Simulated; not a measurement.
# TiO (quintet): B2PLYP, RPA-PBE over vertical spin and charge gaps, def2-SVP

Aim: run TiO (quintet) with these functionals over vertical spin and charge gaps, and hold them against the top wave-function level at the same points.

Program: an electronic-structure code, Gaussian basis. Level of theory: def2-SVP, all electrons in the functionals, frozen cores in the correlation of double hybrids and RPA. These are calculated values, not measurements.

To be run: B2PLYP, RPA-PBE, at charge 0, quintet; charge 0, triplet; charge 0, septet; charge 1, quartet; charge 1, sextet.

17 further runs of the same task are left out: 12 for a known fault of the program, 5 set aside as unsound or not needed.

## Step 1: The system

The geometry is a PBE0/def2-TZVP stationary point (not a proven minimum).

2 atoms, charge 0, spin multiplicity 5.

Atoms are counted from 1 here; the program's logs count them from 0.

Bond lengths: Ti1–O2 1.899 Å.

Coordinates:

```xyz
2
OTi
Ti    0.0000    0.0000    0.0000
O     0.0000    0.0000    1.8994
```

No dispersion term is added.

The geometry shown and the zero of energy belong to the point charge 0, quintet. The yardstick, UCCSD(T), and other wave-function levels (R restricted, U unrestricted, valence and pair active spaces) come from earlier runs.

## Step 2: B2PLYP, charge 0, quintet

Contents of in.yaml:

```yaml
crystal:
  periodic: [false, false, false]
  atoms:
    - {symbol: Ti, position_ang: [0.000000, 0.000000, 0.000000]}
    - {symbol: O, position_ang: [0.000000, 0.000000, 1.899400]}
basis:
  gaussian: {orbitals: def2-SVP}
magnetization: {spin_polarized: true, initial_magnetization: 4}
hamiltonian: {xc: {name: B2PLYP}}
correlation: {electrons: outside_noble_gas}
```

Started as:

```sh
$ dft run in.yaml --threads 1 --pin off --events-out ev --progress --plain --max-ram 4096MiB --backend cpu
```

What it wrote:

```text
Functional definition: B2PLYP
  name "B2PLYP"
  cite "Grimme, J. Chem. Phys. 124, 034108 (2006) doi:10.1063/1.2148954"
  cite "Becke, Phys. Rev. A 38, 3098 (1988) doi:10.1103/PhysRevA.38.3098"
  cite "Lee, Yang & Parr, Phys. Rev. B 37, 785 (1988) doi:10.1103/PhysRevB.37.785"
  parameter a = 0.53
  parameter c = 0.27
  exchange = (1 - a)*b88_x + a*exact_x
  correlation = (1 - c)*lyp_c + c*(mp2_os + mp2_ss)
476 factors; integrals over basis functions are off by at most 1.3e-3 eV
mean field evaluation 1: about -25141.4690 eV, gradient 1.7e1 eV
mean field evaluation 2: about -25141.5230 eV, gradient 1.7e1 eV
mean field evaluation 4: about -25142.8523 eV, gradient 3.0e0 eV
mean field evaluation 8: about -25142.9459 eV, gradient 4.1e-1 eV
mean field evaluation 16: about -25142.9521 eV, gradient 3.5e-2 eV
mean field evaluation 32: about -25142.9528 eV, gradient 1.8e-5 eV
mean field evaluation 64: about -25143.3173 eV, gradient 2.7e-6 eV
mean field evaluation 96: about -25143.3120 eV, gradient 1.2e-1 eV
mean field evaluation 128: about -25143.3096 eV, gradient 1.0e0 eV
mean field -25143.31727636 eV, -923.9998671535 hartree, gradient 2.7e-6 eV, S^2 6.003071; 9 other end points of the search recorded, 0 dependent functions left out
10 core orbitals not correlated: weight in the atoms' cores, before any rotation towards them, 0.995 or more for the frozen orbitals, at most 0.004 for the correlated occupied ones
reference -25143.31739904 eV, -923.9998716621 hartree; 7, 3 occupied and 28, 32 virtual orbitals, 476 factors
second order -5.90344699 eV of doubles, -0.00000000 eV of singles
Total energy: -25144.91132973 eV, -924.0584475344 hartree
```

It took 20 s on 1 thread of AMD EPYC 7R13, shared host.

From the report: ⟨S²⟩ of the determinant 6.003 (pure quintet: 6.00).

## Step 3: B2PLYP, charge 0, triplet

Edit in.yaml of step 2 so:

```diff
@@ -7,3 +7,3 @@
   gaussian: {orbitals: def2-SVP}
-magnetization: {spin_polarized: true, initial_magnetization: 4}
+magnetization: {spin_polarized: true, initial_magnetization: 2}
 hamiltonian: {xc: {name: B2PLYP}}
```

Same command.

What it wrote:

```text
Functional definition: B2PLYP
  name "B2PLYP"
  cite "Grimme, J. Chem. Phys. 124, 034108 (2006) doi:10.1063/1.2148954"
  cite "Becke, Phys. Rev. A 38, 3098 (1988) doi:10.1103/PhysRevA.38.3098"
  cite "Lee, Yang & Parr, Phys. Rev. B 37, 785 (1988) doi:10.1103/PhysRevB.37.785"
  parameter a = 0.53
  parameter c = 0.27
  exchange = (1 - a)*b88_x + a*exact_x
  correlation = (1 - c)*lyp_c + c*(mp2_os + mp2_ss)
476 factors; integrals over basis functions are off by at most 1.3e-3 eV
mean field evaluation 1: about -25131.0791 eV, gradient 4.9e1 eV
mean field evaluation 2: about -25131.1209 eV, gradient 4.9e1 eV
mean field evaluation 4: about -25141.7473 eV, gradient 2.3e1 eV
mean field evaluation 8: about -25143.6631 eV, gradient 8.3e-1 eV
mean field evaluation 16: about -25143.8062 eV, gradient 1.3e0 eV
mean field evaluation 32: about -25143.8783 eV, gradient 1.8e-1 eV
mean field evaluation 64: about -25144.0066 eV, gradient 2.6e-6 eV
mean field evaluation 96: about -25128.3856 eV, gradient 4.1e1 eV
mean field evaluation 128: about -25143.8515 eV, gradient 1.3e0 eV
mean field evaluation 160: about -25142.5946 eV, gradient 2.6e-4 eV
mean field evaluation 192: about -25140.3745 eV, gradient 7.5e-1 eV
mean field evaluation 224: about -25140.1644 eV, gradient 2.3e0 eV
mean field evaluation 256: about -25143.6255 eV, gradient 3.9e0 eV
mean field evaluation 288: about -25143.5999 eV, gradient 8.2e-1 eV
mean field evaluation 320: about -25143.9452 eV, gradient 3.2e-1 eV
mean field evaluation 352: about -25143.2418 eV, gradient 7.7e-1 eV
mean field evaluation 384: about -25143.8765 eV, gradient 1.1e-6 eV
mean field evaluation 416: about -25143.9726 eV, gradient 3.0e-1 eV
mean field evaluation 448: about -25143.3468 eV, gradient 2.5e0 eV
mean field evaluation 480: about -25058.8854 eV, gradient 7.3e1 eV
mean field -25144.00662617 eV, -924.0252002920 hartree, gradient 4.6e-6 eV, S^2 2.740735; 20 other end points of the search recorded, 0 dependent functions left out
10 core orbitals not correlated: weight in the atoms' cores, before any rotation towards them, 0.994 or more for the frozen orbitals, at most 0.005 for the correlated occupied ones
reference -25144.00674971 eV, -924.0252048321 hartree; 6, 4 occupied and 29, 31 virtual orbitals, 476 factors
second order -7.62391143 eV of doubles, -0.00000000 eV of singles
Total energy: -25146.06520580 eV, -924.1008516979 hartree
```

It took 39 s on 1 thread of AMD EPYC 7R13, shared host.

From the report: ⟨S²⟩ of the determinant 2.741 (pure triplet: 2.00). The determinant is far from a pure spin state, so its energy mixes those of several spin states (harmless only where they are near-degenerate, as at dissociation).

From charge 0, quintet: -111.3 kJ/mol.

## Step 4: B2PLYP, charge 0, septet

Edit in.yaml of step 3 so:

```diff
@@ -7,3 +7,3 @@
   gaussian: {orbitals: def2-SVP}
-magnetization: {spin_polarized: true, initial_magnetization: 2}
+magnetization: {spin_polarized: true, initial_magnetization: 6}
 hamiltonian: {xc: {name: B2PLYP}}
```

Launched as before.

What it wrote:

```text
Functional definition: B2PLYP
  name "B2PLYP"
  cite "Grimme, J. Chem. Phys. 124, 034108 (2006) doi:10.1063/1.2148954"
  cite "Becke, Phys. Rev. A 38, 3098 (1988) doi:10.1103/PhysRevA.38.3098"
  cite "Lee, Yang & Parr, Phys. Rev. B 37, 785 (1988) doi:10.1103/PhysRevB.37.785"
  parameter a = 0.53
  parameter c = 0.27
  exchange = (1 - a)*b88_x + a*exact_x
  correlation = (1 - c)*lyp_c + c*(mp2_os + mp2_ss)
476 factors; integrals over basis functions are off by at most 1.3e-3 eV
mean field evaluation 1: about -25134.0448 eV, gradient 2.3e1 eV
mean field evaluation 2: about -25134.1252 eV, gradient 2.3e1 eV
mean field evaluation 4: about -25137.6281 eV, gradient 1.7e0 eV
mean field evaluation 8: about -25137.7506 eV, gradient 7.0e-1 eV
mean field evaluation 16: about -25137.9144 eV, gradient 7.6e-2 eV
mean field evaluation 32: about -25137.9156 eV, gradient 5.2e-6 eV
mean field evaluation 64: about -25138.0742 eV, gradient 5.0e-1 eV
mean field evaluation 96: about -25133.4506 eV, gradient 1.3e1 eV
mean field evaluation 128: about -25137.8294 eV, gradient 1.9e0 eV
mean field -25138.08208484 eV, -923.8074774138 hartree, gradient 8.7e-7 eV, S^2 12.004138; 11 other end points of the search recorded, 0 dependent functions left out
10 core orbitals not correlated: weight in the atoms' cores, before any rotation towards them, 0.958 or more for the frozen orbitals, at most 0.039 for the correlated occupied ones
reference -25138.08218656 eV, -923.8074811521 hartree; 8, 2 occupied and 27, 33 virtual orbitals, 476 factors
second order -4.16063852 eV of doubles, -0.00000000 eV of singles
Total energy: -25139.20555896 eV, -923.8487643263 hartree
```

Run time: 16 s. Hardware: 1 thread of AMD EPYC 7R13, shared host.

From the report: ⟨S²⟩ of the determinant 12.004 (pure septet: 12.00).

From charge 0, quintet: +550.5 kJ/mol.

## Step 5: B2PLYP, charge 1, quartet

Edit in.yaml of step 4 so:

```diff
@@ -7,3 +7,4 @@
   gaussian: {orbitals: def2-SVP}
-magnetization: {spin_polarized: true, initial_magnetization: 6}
+total_charge: 1
+magnetization: {spin_polarized: true, initial_magnetization: 3}
 hamiltonian: {xc: {name: B2PLYP}}
```

The command is unchanged.

What it wrote:

```text
Functional definition: B2PLYP
  name "B2PLYP"
  cite "Grimme, J. Chem. Phys. 124, 034108 (2006) doi:10.1063/1.2148954"
  cite "Becke, Phys. Rev. A 38, 3098 (1988) doi:10.1103/PhysRevA.38.3098"
  cite "Lee, Yang & Parr, Phys. Rev. B 37, 785 (1988) doi:10.1103/PhysRevB.37.785"
  parameter a = 0.53
  parameter c = 0.27
  exchange = (1 - a)*b88_x + a*exact_x
  correlation = (1 - c)*lyp_c + c*(mp2_os + mp2_ss)
476 factors; integrals over basis functions are off by at most 1.3e-3 eV
mean field evaluation 1: about -25125.1085 eV, gradient 4.7e1 eV
mean field evaluation 2: about -25125.2328 eV, gradient 4.6e1 eV
mean field evaluation 4: about -25134.0580 eV, gradient 1.2e1 eV
mean field evaluation 8: about -25135.3372 eV, gradient 1.3e0 eV
mean field evaluation 16: about -25136.7076 eV, gradient 2.9e-2 eV
mean field evaluation 32: about -25136.7449 eV, gradient 1.5e-4 eV
mean field evaluation 64: about -25136.7447 eV, gradient 4.5e-3 eV
mean field evaluation 96: about -25136.7415 eV, gradient 1.4e-1 eV
mean field evaluation 128: about -25013.2411 eV, gradient 8.8e1 eV
mean field evaluation 160: about -25136.4338 eV, gradient 1.8e0 eV
mean field evaluation 192: about -25136.7092 eV, gradient 5.5e-1 eV
mean field -25136.74486544 eV, -923.7583355072 hartree, gradient 5.9e-9 eV, S^2 3.753747; 10 other end points of the search recorded, 0 dependent functions left out
10 core orbitals not correlated: weight in the atoms' cores, before any rotation towards them, 0.996 or more for the frozen orbitals, at most 0.003 for the correlated occupied ones
reference -25136.74504634 eV, -923.7583421553 hartree; 6, 3 occupied and 29, 32 virtual orbitals, 476 factors
second order -6.14013584 eV of doubles, -0.00000000 eV of singles
Total energy: -25138.40288302 eV, -923.8192665294 hartree
```

Wall time 27 s (1 thread of AMD EPYC 7R13, shared host).

From the report: ⟨S²⟩ of the determinant 3.754 (pure quartet: 3.75).

From charge 0, quintet: +628.0 kJ/mol.

## Step 6: B2PLYP, charge 1, sextet

Edit in.yaml of step 5 so:

```diff
@@ -8,3 +8,3 @@
 total_charge: 1
-magnetization: {spin_polarized: true, initial_magnetization: 3}
+magnetization: {spin_polarized: true, initial_magnetization: 5}
 hamiltonian: {xc: {name: B2PLYP}}
```

The command is unchanged.

What it wrote:

```text
Functional definition: B2PLYP
  name "B2PLYP"
  cite "Grimme, J. Chem. Phys. 124, 034108 (2006) doi:10.1063/1.2148954"
  cite "Becke, Phys. Rev. A 38, 3098 (1988) doi:10.1103/PhysRevA.38.3098"
  cite "Lee, Yang & Parr, Phys. Rev. B 37, 785 (1988) doi:10.1103/PhysRevB.37.785"
  parameter a = 0.53
  parameter c = 0.27
  exchange = (1 - a)*b88_x + a*exact_x
  correlation = (1 - c)*lyp_c + c*(mp2_os + mp2_ss)
476 factors; integrals over basis functions are off by at most 1.3e-3 eV
mean field evaluation 1: about -25130.9987 eV, gradient 2.1e1 eV
mean field evaluation 2: about -25131.1546 eV, gradient 2.1e1 eV
mean field evaluation 4: about -25133.0498 eV, gradient 1.2e0 eV
mean field evaluation 8: about -25133.0899 eV, gradient 1.2e-1 eV
mean field evaluation 16: about -25133.0907 eV, gradient 4.6e-4 eV
mean field evaluation 32: about -25133.6660 eV, gradient 1.7e-1 eV
mean field evaluation 64: about -25133.1710 eV, gradient 6.2e-1 eV
mean field evaluation 96: about -25133.5456 eV, gradient 2.3e0 eV
mean field -25133.66911625 eV, -923.6453038094 hartree, gradient 2.9e-6 eV, S^2 8.754221; 9 other end points of the search recorded, 0 dependent functions left out
10 core orbitals not correlated: weight in the atoms' cores, before any rotation towards them, 0.984 or more for the frozen orbitals, at most 0.015 for the correlated occupied ones
reference -25133.66922939 eV, -923.6453079674 hartree; 7, 2 occupied and 28, 33 virtual orbitals, 476 factors
second order -3.89291730 eV of doubles, -0.00000000 eV of singles
Total energy: -25134.72031706 eV, -923.6839347268 hartree
```

Run time: 11 s. Hardware: 1 thread of AMD EPYC 7R13, shared host.

From the report: ⟨S²⟩ of the determinant 8.754 (pure sextet: 8.75).

From charge 0, quintet: +983.3 kJ/mol.

(Part 1 of 2 ends here.)
